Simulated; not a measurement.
# FGeH₅Si₂: a spread of methods and bases

Aim: run FGeH₅Si₂ under a spread of inputs, and see what each costs and gives.

Program: an electronic-structure code, Gaussian basis. Level of theory: the settings change from run to run. These are calculated values, not measurements.

## (1) The relaxed structure

The structure was relaxed beforehand with PBE0-D4 in a triple-zeta def2 set.

SMILES `F[SiH]1[SiH2][GeH2]1`, 9 atoms, charge 0, spin multiplicity 1.

Atoms are counted from 1 here; the program's logs count them from 0.

Bond lengths: F1–Si2 1.601 Å, Si2–Si3 2.305 Å, Si2–Ge4 2.362 Å, Si2–H5 1.485 Å, Si3–Ge4 2.421 Å, Si3–H6 1.485 Å, Si3–H7 1.485 Å, Ge4–H8 1.533 Å, Ge4–H9 1.532 Å. Angles: F1–Si2–Si3 125.7°, F1–Si2–Ge4 127.3°, F1–Si2–H5 109.4°, Si3–Si2–Ge4 62.5°, Si3–Si2–H5 114.1°, Ge4–Si2–H5 110.8°, Si2–Si3–Ge4 59.9°, Si2–Si3–H6 115.4°, Si2–Si3–H7 124.3°, Ge4–Si3–H6 107.0°, Ge4–Si3–H7 128.2°, H6–Si3–H7 112.3°, Si2–Ge4–Si3 57.6°, Si2–Ge4–H8 118.5°, Si2–Ge4–H9 122.6°, Si3–Ge4–H8 124.7°, Si3–Ge4–H9 110.9°, H8–Ge4–H9 112.4°.

## (2) wB97M-V/def2-SVP

File in.yaml:

```yaml
crystal:
  periodic: [false, false, false]
  atoms:
    - {symbol: F, position_ang: [-1.808284, 1.258590, -1.552510]}
    - {symbol: Si, position_ang: [-0.631250, 0.250858, -1.150399]}
    - {symbol: Si, position_ang: [1.132500, 0.733665, 0.252830]}
    - {symbol: Ge, position_ang: [-0.443326, -1.007801, 0.839496]}
    - {symbol: H, position_ang: [-0.261084, -0.570598, -2.330225]}
    - {symbol: H, position_ang: [0.906897, 1.857969, 1.196574]}
    - {symbol: H, position_ang: [2.562663, 0.590371, -0.121833]}
    - {symbol: H, position_ang: [-0.163811, -2.511337, 0.730306]}
    - {symbol: H, position_ang: [-1.205906, -0.647916, 2.118663]}
basis:
  gaussian: {orbitals: def2-SVP}
hamiltonian: {xc: {name: wB97M-V}}
output: {forces: true}
```

Command:

```sh
$ dft run in.yaml --threads 4 --pin off --events-out ev --progress --plain --max-ram 10444MiB
```

What it wrote (excerpt; [...] marks lines left out):

```text
Functional definition: wB97M-V
  name "wB97M-V"
  cite "Mardirossian & Head-Gordon, J. Chem. Phys. 144, 214110 (2016) doi:10.1063/1.4952647"
  cite "Becke, J. Chem. Phys. 107, 8554 (1997) doi:10.1063/1.475007"
  cite "Vydrov & Van Voorhis, J. Chem. Phys. 133, 244103 (2010) doi:10.1063/1.3521275"
  # Of w^i u^j: cxij and so on, Table III.
[...]
  gx(w, u) = 1 - cx + cx01*u + cx10*w
  gss(w, u) = css00 + css04*u^4 + css10*w + css20*w^2 + css43*w^4*u^3
  gos(w, u) = cos00 + cos10*w + (cos20 + cos21*u)*w^2 + (cos60 + cos61*u)*w^6
[...]
      + integral(e_c_pw_mod_opposite_spin*gos(b97_w_opposite, b97_u_opposite)) + vv10(b, c)
1032 factors; integrals over basis functions are off by at most 1.5e-3 eV
343 factors; integrals over basis functions are off by at most 6.2e-6 eV
[...]
mean field -75052.43005690 eV, -2758.1259322269 hartree, gradient 4.6e-5 eV, S^2 0.000000; 0 other end points of the search recorded, 0 dependent functions left out
[...]
reference -75052.43010199 eV, -2758.1259338838 hartree; 37, 37 occupied and 70, 70 virtual orbitals, 1032 factors
Total energy: -75052.43010199 eV, -2758.1259338838 hartree
Atom 0 at    -1.808284     1.258590    -1.552510 Å, force    -0.750703     0.638290    -0.232626 eV/Å
Atom 1 at    -0.631250     0.250858    -1.150399 Å, force     0.713491    -0.678490     0.246138 eV/Å
Atom 2 at     1.132500     0.733665     0.252830 Å, force     0.041872    -0.018455     0.045762 eV/Å
Atom 3 at    -0.443326    -1.007801     0.839496 Å, force    -0.011875     0.001618     0.000320 eV/Å
Atom 4 at    -0.261084    -0.570598    -2.330225 Å, force     0.007313     0.000330     0.011305 eV/Å
Atom 5 at     0.906897     1.857969     1.196574 Å, force    -0.015962     0.009815    -0.001149 eV/Å
Atom 6 at     2.562663     0.590371    -0.121833 Å, force    -0.013568    -0.019414    -0.006756 eV/Å
Atom 7 at    -0.163811    -2.511337     0.730306 Å, force     0.003271     0.075102    -0.002882 eV/Å
Atom 8 at    -1.205906    -0.647916     2.118663 Å, force     0.026161    -0.008796    -0.060113 eV/Å
Dipole moment:     0.186738    -0.134027     0.068734 e Å
```

Run time: 6 s. Hardware: 4 threads of Arm Neoverse V1, shared host.

Largest force 1.015 eV/Å, dipole 1.15 D.

## (3) B97/def2-TZVPP

Options: coordinates scaled by 0.92, the search for lower states set to full.

File in.yaml:

```yaml
crystal:
  periodic: [false, false, false]
  atoms:
    - {symbol: F, position_ang: [-1.663621, 1.157903, -1.428309]}
    - {symbol: Si, position_ang: [-0.580750, 0.230789, -1.058367]}
    - {symbol: Si, position_ang: [1.041900, 0.674972, 0.232603]}
    - {symbol: Ge, position_ang: [-0.407859, -0.927177, 0.772337]}
    - {symbol: H, position_ang: [-0.240197, -0.524950, -2.143807]}
    - {symbol: H, position_ang: [0.834345, 1.709332, 1.100848]}
    - {symbol: H, position_ang: [2.357650, 0.543141, -0.112087]}
    - {symbol: H, position_ang: [-0.150707, -2.310430, 0.671882]}
    - {symbol: H, position_ang: [-1.109434, -0.596083, 1.949170]}
basis:
  gaussian: {orbitals: def2-TZVPP}
hamiltonian: {xc: {name: B97}}
scf: {lower_state_search: full}
```

The command is unchanged.

What it wrote (excerpt; [...] marks lines left out):

```text
Functional definition: B97
  name "B97"
  cite "Becke, J. Chem. Phys. 107, 8554 (1997) doi:10.1063/1.475007"
[...]
      + integral(e_c_pw_opposite_spin*poly(b97_u_opposite, cos0, cos1, cos2))
1422 factors; their error is unknown
[...]
mean field -75066.42462852 eV, -2758.6402232480 hartree, gradient 6.4e-5 eV, S^2 0.000000; 0 other end points of the search recorded, 0 dependent functions left out
reference -75066.42465689 eV, -2758.6402242906 hartree; 37, 37 occupied and 196, 196 virtual orbitals, 1422 factors
Total energy: -75066.42465689 eV, -2758.6402242906 hartree
```

It took 6.5 s on 4 threads of Arm Neoverse V1, shared host; peak memory 0.57 GiB.

## (4) rPW86-PBE/def2-TZVP

This run has unrestricted orbitals, D3(BJ) with three-body dispersion, the search for lower states set to light.

File in.yaml:

```yaml
crystal:
  periodic: [false, false, false]
  atoms:
    - {symbol: F, position_ang: [-1.808284, 1.258590, -1.552510]}
    - {symbol: Si, position_ang: [-0.631250, 0.250858, -1.150399]}
    - {symbol: Si, position_ang: [1.132500, 0.733665, 0.252830]}
    - {symbol: Ge, position_ang: [-0.443326, -1.007801, 0.839496]}
    - {symbol: H, position_ang: [-0.261084, -0.570598, -2.330225]}
    - {symbol: H, position_ang: [0.906897, 1.857969, 1.196574]}
    - {symbol: H, position_ang: [2.562663, 0.590371, -0.121833]}
    - {symbol: H, position_ang: [-0.163811, -2.511337, 0.730306]}
    - {symbol: H, position_ang: [-1.205906, -0.647916, 2.118663]}
basis:
  gaussian: {orbitals: def2-TZVP}
magnetization: {spin_polarized: true, initial_magnetization: 0}
hamiltonian: {xc: {name: rPW86-PBE}, dispersion: d3bjatm}
scf: {lower_state_search: light}
```

Same command.

What it wrote:

```text
Functional definition: rPW86-PBE
  name "rPW86-PBE"
  cite "Murray, Lee & Langreth, J. Chem. Theory Comput. 5, 2754 (2009) doi:10.1021/ct900365q"
  cite "Perdew, Burke & Ernzerhof, Phys. Rev. Lett. 77, 3865 (1996) doi:10.1103/PhysRevLett.77.3865"
  parent pbe
  exchange = rpw86_x
  correlation = pbe_c
1238 factors; their error is unknown
mean field evaluation 1: about -75113.7519 eV, gradient 3.3e1 eV
mean field evaluation 2: about -75106.8399 eV, gradient 6.2e1 eV
mean field evaluation 4: about -75117.1013 eV, gradient 2.7e0 eV
mean field evaluation 8: about -75117.1050 eV, gradient 9.4e-2 eV
mean field evaluation 16: about -75117.1050 eV, gradient 4.9e-5 eV
mean field -75117.10500298 eV, -2760.5026926569 hartree, gradient 4.9e-5 eV, S^2 0.000000; 0 other end points of the search recorded, 0 dependent functions left out
reference -75117.10512757 eV, -2760.5026972357 hartree; 37, 37 occupied and 146, 146 virtual orbitals, 1238 factors
Total energy: -75117.32726143 eV, -2760.5108605045 hartree
```

Run time: 7 s. Hardware: 4 threads of Arm Neoverse V1, shared host.

⟨S²⟩ 0.000.

## (5) PBE/def2-mTZVPP

This run has coordinates scaled by 0.92, D4 dispersion.

File in.yaml:

```yaml
crystal:
  periodic: [false, false, false]
  atoms:
    - {symbol: F, position_ang: [-1.663621, 1.157903, -1.428309]}
    - {symbol: Si, position_ang: [-0.580750, 0.230789, -1.058367]}
    - {symbol: Si, position_ang: [1.041900, 0.674972, 0.232603]}
    - {symbol: Ge, position_ang: [-0.407859, -0.927177, 0.772337]}
    - {symbol: H, position_ang: [-0.240197, -0.524950, -2.143807]}
    - {symbol: H, position_ang: [0.834345, 1.709332, 1.100848]}
    - {symbol: H, position_ang: [2.357650, 0.543141, -0.112087]}
    - {symbol: H, position_ang: [-0.150707, -2.310430, 0.671882]}
    - {symbol: H, position_ang: [-1.109434, -0.596083, 1.949170]}
basis:
  gaussian: {orbitals: def2-mTZVPP}
hamiltonian: {xc: {name: PBE}, dispersion: d4}
output: {forces: true}
```

Same command.

What it wrote (excerpt; [...] marks lines left out):

```text
Functional definition: PBE
  name "PBE"
  cite "Perdew, Burke & Ernzerhof, Phys. Rev. Lett. 77, 3865 (1996) doi:10.1103/PhysRevLett.77.3865"
  parent pbe
[...]
1273 factors; their error is unknown
[...]
mean field -75052.17585548 eV, -2758.1165904970 hartree, gradient 2.3e-5 eV, S^2 0.000000; 0 other end points of the search recorded, 0 dependent functions left out
[...]
reference -75052.17589856 eV, -2758.1165920801 hartree; 37, 37 occupied and 102, 102 virtual orbitals, 1273 factors
Total energy: -75052.41240322 eV, -2758.1252834662 hartree
Atom 0 at    -1.663621     1.157903    -1.428309 Å, force    -5.515561     4.705359    -1.851114 eV/Å
Atom 1 at    -0.580750     0.230789    -1.058367 Å, force     2.175957    -2.060443     0.037042 eV/Å
Atom 2 at     1.041900     0.674972     0.232603 Å, force     1.449536     0.402801    -0.021368 eV/Å
Atom 3 at    -0.407859    -0.927177     0.772337 Å, force    -0.485927    -1.141528     0.705412 eV/Å
Atom 4 at    -0.240197    -0.524950    -2.143807 Å, force     0.844991    -1.740310    -2.263042 eV/Å
Atom 5 at     0.834345     1.709332     1.100848 Å, force    -0.474705     2.189413     1.918882 eV/Å
Atom 6 at     2.357650     0.543141    -0.112087 Å, force     2.839586    -0.292241    -0.705362 eV/Å
Atom 7 at    -0.150707    -2.310430     0.671882 Å, force     0.503561    -2.746120    -0.204098 eV/Å
Atom 8 at    -1.109434    -0.596083     1.949170 Å, force    -1.337438     0.683070     2.383649 eV/Å
Dipole moment:     0.097079    -0.092346     0.049134 e Å
```

Wall time 1.4 s (4 threads of Arm Neoverse V1, shared host).

Largest force 7.483 eV/Å, dipole 0.69 D.

## (6) HSE06/ANO-RCC-VTZP

Options: a grid of angular degree 23, finite nuclei, the search for lower states set to full.

File in.yaml:

```yaml
crystal:
  periodic: [false, false, false]
  atoms:
    - {symbol: F, position_ang: [-1.808284, 1.258590, -1.552510]}
    - {symbol: Si, position_ang: [-0.631250, 0.250858, -1.150399]}
    - {symbol: Si, position_ang: [1.132500, 0.733665, 0.252830]}
    - {symbol: Ge, position_ang: [-0.443326, -1.007801, 0.839496]}
    - {symbol: H, position_ang: [-0.261084, -0.570598, -2.330225]}
    - {symbol: H, position_ang: [0.906897, 1.857969, 1.196574]}
    - {symbol: H, position_ang: [2.562663, 0.590371, -0.121833]}
    - {symbol: H, position_ang: [-0.163811, -2.511337, 0.730306]}
    - {symbol: H, position_ang: [-1.205906, -0.647916, 2.118663]}
basis:
  gaussian: {orbitals: ANO-RCC-VTZP, final_grid: {core_spheres: 8, valence_spheres: 7, degree: 23}, nuclear_model: gaussian}
hamiltonian: {xc: {name: HSE06}}
scf: {lower_state_search: full}
output: {forces: true}
```

Same command.

What it wrote (excerpt; [...] marks lines left out):

```text
Functional definition: HSE06
  name "HSE06"
  cite "Heyd, Scuseria & Ernzerhof, J. Chem. Phys. 118, 8207 (2003) doi:10.1063/1.1564060"
  cite "Krukau, Vydrov, Izmaylov & Scuseria, J. Chem. Phys. 125, 224106 (2006) doi:10.1063/1.2404663"
  cite "Heyd & Scuseria, J. Chem. Phys. 120, 7274 (2004) doi:10.1063/1.1668634"
  cite "Ernzerhof & Perdew, J. Chem. Phys. 109, 3313 (1998) doi:10.1063/1.476928"
  cite "Perdew, Burke & Ernzerhof, Phys. Rev. Lett. 77, 3865 (1996) doi:10.1103/PhysRevLett.77.3865"
  parent pbe
[...]
  # The whole range is PBE's own exchange, as in plane waves. The composition of these papers is wPBEh.
[...]
1754 factors; their error is unknown
128 factors; integrals over basis functions are off by at most 1.1e-6 eV
[...]
Total energy: -75686.34594471 eV, -2781.4219114201 hartree
Relativity: scalar
Atom 0 at    -1.808284     1.258590    -1.552510 Å, force    -0.219080     0.181726    -0.083510 eV/Å
Atom 1 at    -0.631250     0.250858    -1.150399 Å, force     0.192068    -0.209627     0.084371 eV/Å
Atom 2 at     1.132500     0.733665     0.252830 Å, force     0.013062    -0.012926     0.031763 eV/Å
Atom 3 at    -0.443326    -1.007801     0.839496 Å, force    -0.044634    -0.075356     0.066091 eV/Å
Atom 4 at    -0.261084    -0.570598    -2.330225 Å, force    -0.011118    -0.001298    -0.010655 eV/Å
Atom 5 at     0.906897     1.857969     1.196574 Å, force     0.009194     0.008884     0.007738 eV/Å
Atom 6 at     2.562663     0.590371    -0.121833 Å, force     0.016780     0.011060     0.000613 eV/Å
Atom 7 at    -0.163811    -2.511337     0.730306 Å, force    -0.026803     0.134691     0.016953 eV/Å
Atom 8 at    -1.205906    -0.647916     2.118663 Å, force     0.070531    -0.037153    -0.113365 eV/Å
Dipole moment:     0.200546    -0.149580     0.089491 e Å
```

Wall time 9.5 s (4 threads of Arm Neoverse V1, shared host); peak memory 0.96 GiB.

Largest force 0.297 eV/Å, dipole 1.28 D.

(Continued in part 2 of 2.)
